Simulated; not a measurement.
# C₂H₇NSi: a spread of methods and bases

Aim: run C₂H₇NSi under a spread of inputs, and see what each costs and gives.

The runs use an electronic-structure code, Gaussian basis; the settings change from run to run.

### 1 The geometry

The geometry comes from an earlier relaxation with PBE0-D4 in a triple-zeta def2 set; it is a stationary point, not always the lowest conformer.

SMILES `C/N=C\[SiH3]`, 11 atoms, charge 0, spin multiplicity 1.

Atoms are counted from 1 here; the program's logs count them from 0.

Bond lengths: C1–N2 1.436 Å, C1–H5 1.094 Å, C1–H6 1.094 Å, C1–H7 1.100 Å, N2–C3 1.266 Å, C3–Si4 1.905 Å, C3–H8 1.096 Å, Si4–H9 1.487 Å, Si4–H10 1.487 Å, Si4–H11 1.485 Å. Angles: N2–C1–H5 108.8°, N2–C1–H6 108.8°, N2–C1–H7 114.9°, H5–C1–H6 106.7°, H5–C1–H7 108.6°, H6–C1–H7 108.6°, C1–N2–C3 119.6°, N2–C3–Si4 128.5°, N2–C3–H8 115.3°, Si4–C3–H8 116.2°, C3–Si4–H9 111.6°, C3–Si4–H10 111.6°, C3–Si4–H11 107.0°, H9–Si4–H10 108.6°, H9–Si4–H11 109.0°, H10–Si4–H11 109.0°.

Coordinates:

```mol
C2H7NSi
  3D, bonds by distance, orders not assigned

 11 10  0  0  0  0  0  0  0  0999 V2000
   -0.7723    1.4420   -0.1782 C   0  0
   -1.4107    0.1568   -0.2305 N   0  0
   -0.7174   -0.8913   -0.0795 C   0  0
    1.1572   -1.0392    0.2255 Si  0  0
   -0.9594    1.9677   -1.1187 H   0  0
   -1.2392    2.0364    0.6121 H   0  0
    0.3134    1.4129   -0.0016 H   0  0
   -1.2746   -1.8336   -0.1312 H   0  0
    1.5595   -0.3693    1.4910 H   0  0
    1.9411   -0.4515   -0.8934 H   0  0
    1.4677   -2.4880    0.3252 H   0  0
  1  2  8  0
  2  3  8  0
  3  4  8  0
  1  5  8  0
  1  6  8  0
  1  7  8  0
  3  8  8  0
  4  9  8  0
  4 10  8  0
  4 11  8  0
M  END
```

### 2 CCSD(T)/def2-SVP

Set apart from the defaults: atoms shaken by 0.15 Å, finite nuclei, the search for lower states set to full.

Contents of in.yaml:

```yaml
crystal:
  periodic: [false, false, false]
  atoms:
    - {symbol: C, position_ang: [-0.794665, 1.379788, -0.132707]}
    - {symbol: N, position_ang: [-1.288951, 0.189482, -0.401026]}
    - {symbol: C, position_ang: [-0.647217, -0.995243, -0.059971]}
    - {symbol: Si, position_ang: [1.227435, -1.230223, 0.519938]}
    - {symbol: H, position_ang: [-1.080312, 2.078828, -1.077346]}
    - {symbol: H, position_ang: [-1.137502, 2.139528, 0.562373]}
    - {symbol: H, position_ang: [0.318721, 1.497074, 0.004060]}
    - {symbol: H, position_ang: [-1.227911, -1.661671, -0.083084]}
    - {symbol: H, position_ang: [1.373265, -0.228008, 1.642409]}
    - {symbol: H, position_ang: [1.790494, -0.435318, -1.127840]}
    - {symbol: H, position_ang: [1.435372, -2.554673, 0.096287]}
basis:
  gaussian: {orbitals: def2-SVP, nuclear_model: gaussian}
hamiltonian: {xc: {name: HF}}
correlation: {method: ccsd_t}
scf: {lower_state_search: full}
```

Started as:

```sh
$ dft run in.yaml --threads 2 --pin off --events-out ev --progress --plain --max-ram 4352MiB
```

The program printed, cut to the lines that bear on the results:

```text
Functional definition: HF
  name "HF"
  cite "Fock, Z. Phys. 61, 126 (1930) doi:10.1007/BF01340294"
  parent pbe
[...]
961 factors; integrals over basis functions are off by at most 1.3e-3 eV
[...]
mean field -11504.37437291 eV, -422.7779602593 hartree, gradient 1.4e-6 eV, S^2 0.000000; 0 other end points of the search recorded, 0 dependent functions left out; unrestricted orbitals would lower it
8 core orbitals not correlated: weight in the atoms' cores, before any rotation towards them, 1.000 or more for the frozen orbitals, at most 0.000 for the correlated occupied ones
reference -11504.37437291 eV, -422.7779602593 hartree; 12, 12 occupied and 75, 75 virtual orbitals, 961 factors
second order -15.19500433 eV of doubles, -0.00000000 eV of singles
cycle   1  -15.91339816 eV  change   -7.2e-1 eV  update   1.1e-1
[...]
cycle  12  -16.65543298 eV  change   -7.8e-6 eV  update   1.5e-5
perturbative correction -0.62514425 eV, -0.0229736276 hartree
Total energy: -11521.65495014 eV, -423.4130097594 hartree
```

It took 5 s on 2 threads of Arm Neoverse V1, shared host.

T1 0.015.

### 3 MP2/cc-pVTZ-DK

This run has atoms shaken by 0.03 Å, density fitting with cc-pVTZ-jkfit.

Contents of in.yaml:

```yaml
crystal:
  periodic: [false, false, false]
  atoms:
    - {symbol: C, position_ang: [-0.781993, 1.459309, -0.174835]}
    - {symbol: N, position_ang: [-1.386502, 0.165982, -0.250174]}
    - {symbol: C, position_ang: [-0.736729, -0.884179, -0.087578]}
    - {symbol: Si, position_ang: [1.194302, -1.000332, 0.244061]}
    - {symbol: H, position_ang: [-0.934783, 1.994274, -1.191440]}
    - {symbol: H, position_ang: [-1.173358, 2.023593, 0.650571]}
    - {symbol: H, position_ang: [0.390290, 1.435198, 0.003901]}
    - {symbol: H, position_ang: [-1.290024, -1.766382, -0.114987]}
    - {symbol: H, position_ang: [1.528774, -0.368990, 1.474523]}
    - {symbol: H, position_ang: [1.893731, -0.460148, -0.905225]}
    - {symbol: H, position_ang: [1.439158, -2.495829, 0.330474]}
basis:
  gaussian: {orbitals: cc-pVTZ-DK, fitting: {mean_field: cc-pVTZ-jkfit}}
hamiltonian: {xc: {name: HF}}
correlation: {method: mp2}
output: {forces: true}
```

The command is unchanged.

The program printed, cut to the lines that bear on the results:

```text
Functional definition: HF
  name "HF"
  cite "Fock, Z. Phys. 61, 126 (1930) doi:10.1007/BF01340294"
  parent pbe
[...]
568 factors; integrals over basis functions are off by at most 7.4e-1 eV
[...]
mean field -11533.75249153 eV, -423.8575862054 hartree, gradient 1.9e-6 eV, S^2 0.000000; 0 other end points of the search recorded, 0 dependent functions left out
8 core orbitals not correlated: weight in the atoms' cores, before any rotation towards them, 1.000 or more for the frozen orbitals, at most 0.000 for the correlated occupied ones
reference -11533.75249153 eV, -423.8575862054 hartree; 12, 12 occupied and 202, 202 virtual orbitals, 568 factors
second order -18.15180472 eV of doubles, -0.00000000 eV of singles
[...]
Total energy: -11551.90429625 eV, -424.5246527253 hartree
Relativity: scalar
Atom 0 at    -0.781993     1.459309    -0.174835 Å, force     2.776243     0.423574    -1.797251 eV/Å
Atom 1 at    -1.386502     0.165982    -0.250174 Å, force    -1.937457     1.793944    -0.192105 eV/Å
Atom 2 at    -0.736729    -0.884179    -0.087578 Å, force     2.977329     0.011821     0.616929 eV/Å
Atom 3 at     1.194302    -1.000332     0.244061 Å, force    -1.472162    -1.643583    -0.758542 eV/Å
Atom 4 at    -0.934783     1.994274    -1.191440 Å, force     0.093936    -0.694643     1.913258 eV/Å
Atom 5 at    -1.173358     2.023593     0.650571 Å, force    -0.508077     0.323924     0.114210 eV/Å
Atom 6 at     0.390290     1.435198     0.003901 Å, force    -1.993113    -0.030948    -0.381889 eV/Å
Atom 7 at    -1.290024    -1.766382    -0.114987 Å, force    -0.882082    -1.653647    -0.153688 eV/Å
Atom 8 at     1.528774    -0.368990     1.474523 Å, force     0.435999     0.533967     0.920479 eV/Å
Atom 9 at     1.893731    -0.460148    -0.905225 Å, force     0.435567     0.259989    -0.301027 eV/Å
Atom 10 at     1.439158    -2.495829     0.330474 Å, force     0.073817     0.675602     0.019626 eV/Å
Dipole moment:     0.228672     0.074408     0.063565 e Å
```

It took 4.3 s on 2 threads of Arm Neoverse V1, shared host.

Largest force 3.334 eV/Å, dipole 1.19 D.

### 4 B2GP-PLYP/def2-SVP

Options: relativity set to none.

Contents of in.yaml:

```yaml
crystal:
  periodic: [false, false, false]
  atoms:
    - {symbol: C, position_ang: [-0.772310, 1.442042, -0.178194]}
    - {symbol: N, position_ang: [-1.410744, 0.156778, -0.230512]}
    - {symbol: C, position_ang: [-0.717444, -0.891321, -0.079531]}
    - {symbol: Si, position_ang: [1.157153, -1.039191, 0.225489]}
    - {symbol: H, position_ang: [-0.959412, 1.967662, -1.118716]}
    - {symbol: H, position_ang: [-1.239200, 2.036351, 0.612136]}
    - {symbol: H, position_ang: [0.313395, 1.412921, -0.001581]}
    - {symbol: H, position_ang: [-1.274600, -1.833606, -0.131203]}
    - {symbol: H, position_ang: [1.559518, -0.369283, 1.490951]}
    - {symbol: H, position_ang: [1.941096, -0.451462, -0.893419]}
    - {symbol: H, position_ang: [1.467746, -2.487990, 0.325179]}
basis:
  gaussian: {orbitals: def2-SVP}
hamiltonian: {xc: {name: B2GP-PLYP}, pseudopotentials: {relativity: none}}
output: {forces: true}
```

Same command.

The program printed, cut to the lines that bear on the results:

```text
Functional definition: B2GP-PLYP
  name "B2GP-PLYP"
  cite "Karton, Tarnopolsky, Lamère, Schatz & Martin, J. Phys. Chem. A 112, 12868 (2008) doi:10.1021/jp801805p"
  cite "Becke, Phys. Rev. A 38, 3098 (1988) doi:10.1103/PhysRevA.38.3098"
  cite "Lee, Yang & Parr, Phys. Rev. B 37, 785 (1988) doi:10.1103/PhysRevB.37.785"
[...]
960 factors; integrals over basis functions are off by at most 1.4e-3 eV
[...]
mean field -11533.38292296 eV, -423.8440048111 hartree, gradient 2.3e-6 eV, S^2 0.000000; 0 other end points of the search recorded, 0 dependent functions left out
8 core orbitals not correlated: weight in the atoms' cores, before any rotation towards them, 1.000 or more for the frozen orbitals, at most 0.000 for the correlated occupied ones
reference -11533.38304567 eV, -423.8440093206 hartree; 12, 12 occupied and 75, 75 virtual orbitals, 960 factors
[...]
Atom 1 at    -1.410744     0.156778    -0.230512 Å, force    -0.451428     0.445690    -0.088989 eV/Å
Atom 2 at    -0.717444    -0.891321    -0.079531 Å, force     0.310312    -0.403587     0.069807 eV/Å
Atom 3 at     1.157153    -1.039191     0.225489 Å, force     0.223230    -0.108630     0.038410 eV/Å
Atom 4 at    -0.959412     1.967662    -1.118716 Å, force    -0.007904     0.100787    -0.147346 eV/Å
Atom 5 at    -1.239200     2.036351     0.612136 Å, force    -0.052657     0.110890     0.129677 eV/Å
Atom 6 at     0.313395     1.412921    -0.001581 Å, force     0.138403     0.049070     0.020645 eV/Å
Atom 7 at    -1.274600    -1.833606    -0.131203 Å, force    -0.084236    -0.203674    -0.008156 eV/Å
Atom 8 at     1.559518    -0.369283     1.490951 Å, force    -0.002765    -0.020720    -0.041943 eV/Å
Atom 9 at     1.941096    -0.451462    -0.893419 Å, force    -0.015066    -0.018675     0.040260 eV/Å
Atom 10 at     1.467746    -2.487990     0.325179 Å, force     0.001769     0.042679    -0.000903 eV/Å
Dipole moment:     0.205712     0.082974     0.029673 e Å
```

Wall time 5.5 s (2 threads of Arm Neoverse V1, shared host).

Largest force 0.641 eV/Å, dipole 1.07 D.

### 5 CAM-B3LYP/def2-SVPD

Set apart from the defaults: charge +1, multiplicity 2, density fitting with cc-pVTZ-jkfit, D4 dispersion, the search for lower states set to off.

Changes to in.yaml since step 4:

```diff
@@ -15,4 +15,6 @@
 basis:
-  gaussian: {orbitals: def2-SVP}
-hamiltonian: {xc: {name: B2GP-PLYP}, pseudopotentials: {relativity: none}}
-output: {forces: true}
+  gaussian: {orbitals: def2-SVPD, fitting: {mean_field: cc-pVTZ-jkfit}}
+total_charge: 1
+magnetization: {spin_polarized: true, initial_magnetization: 1}
+hamiltonian: {xc: {name: CAM-B3LYP}, dispersion: d4}
+scf: {lower_state_search: off}
```

The command is unchanged.

The program printed, cut to the lines that bear on the results:

```text
Functional definition: CAM-B3LYP
  name "CAM-B3LYP"
  cite "Yanai, Tew & Handy, Chem. Phys. Lett. 393, 51 (2004) doi:10.1016/j.cplett.2004.06.011"
  cite "Iikura, Tsuneda, Yanai & Hirao, J. Chem. Phys. 115, 3540 (2001) doi:10.1063/1.1383587"
  cite "Becke, Phys. Rev. A 38, 3098 (1988) doi:10.1103/PhysRevA.38.3098"
  cite "Lee, Yang & Parr, Phys. Rev. B 37, 785 (1988) doi:10.1103/PhysRevB.37.785"
  cite "Vosko, Wilk & Nusair, Can. J. Phys. 58, 1200 (1980) doi:10.1139/p80-159"
[...]
  # Exact exchange under (alpha + beta erf(omega r))/r, Becke's under what is left of 1/r.
[...]
568 factors; integrals over basis functions are off by at most 1.6e-1 eV
568 factors; integrals over basis functions are off by at most 7.1e-5 eV
[...]
mean field -11538.57942584 eV, -424.0349727697 hartree, gradient 8.2e-6 eV, S^2 0.761321; 0 other end points of the search recorded, 0 dependent functions left out
reference -11538.57955894 eV, -424.0349776609 hartree; 20, 19 occupied and 120, 121 virtual orbitals, 568 factors
Total energy: -11538.72621988 eV, -424.0403673509 hartree
Checks for a lower state left out: stability, starts, cluster_reference, orbital_swaps, neighbouring_geometries, increment
```

Wall time 3.3 s (2 threads of Arm Neoverse V1, shared host).

⟨S²⟩ 0.761.

[end of part 1 of 2]
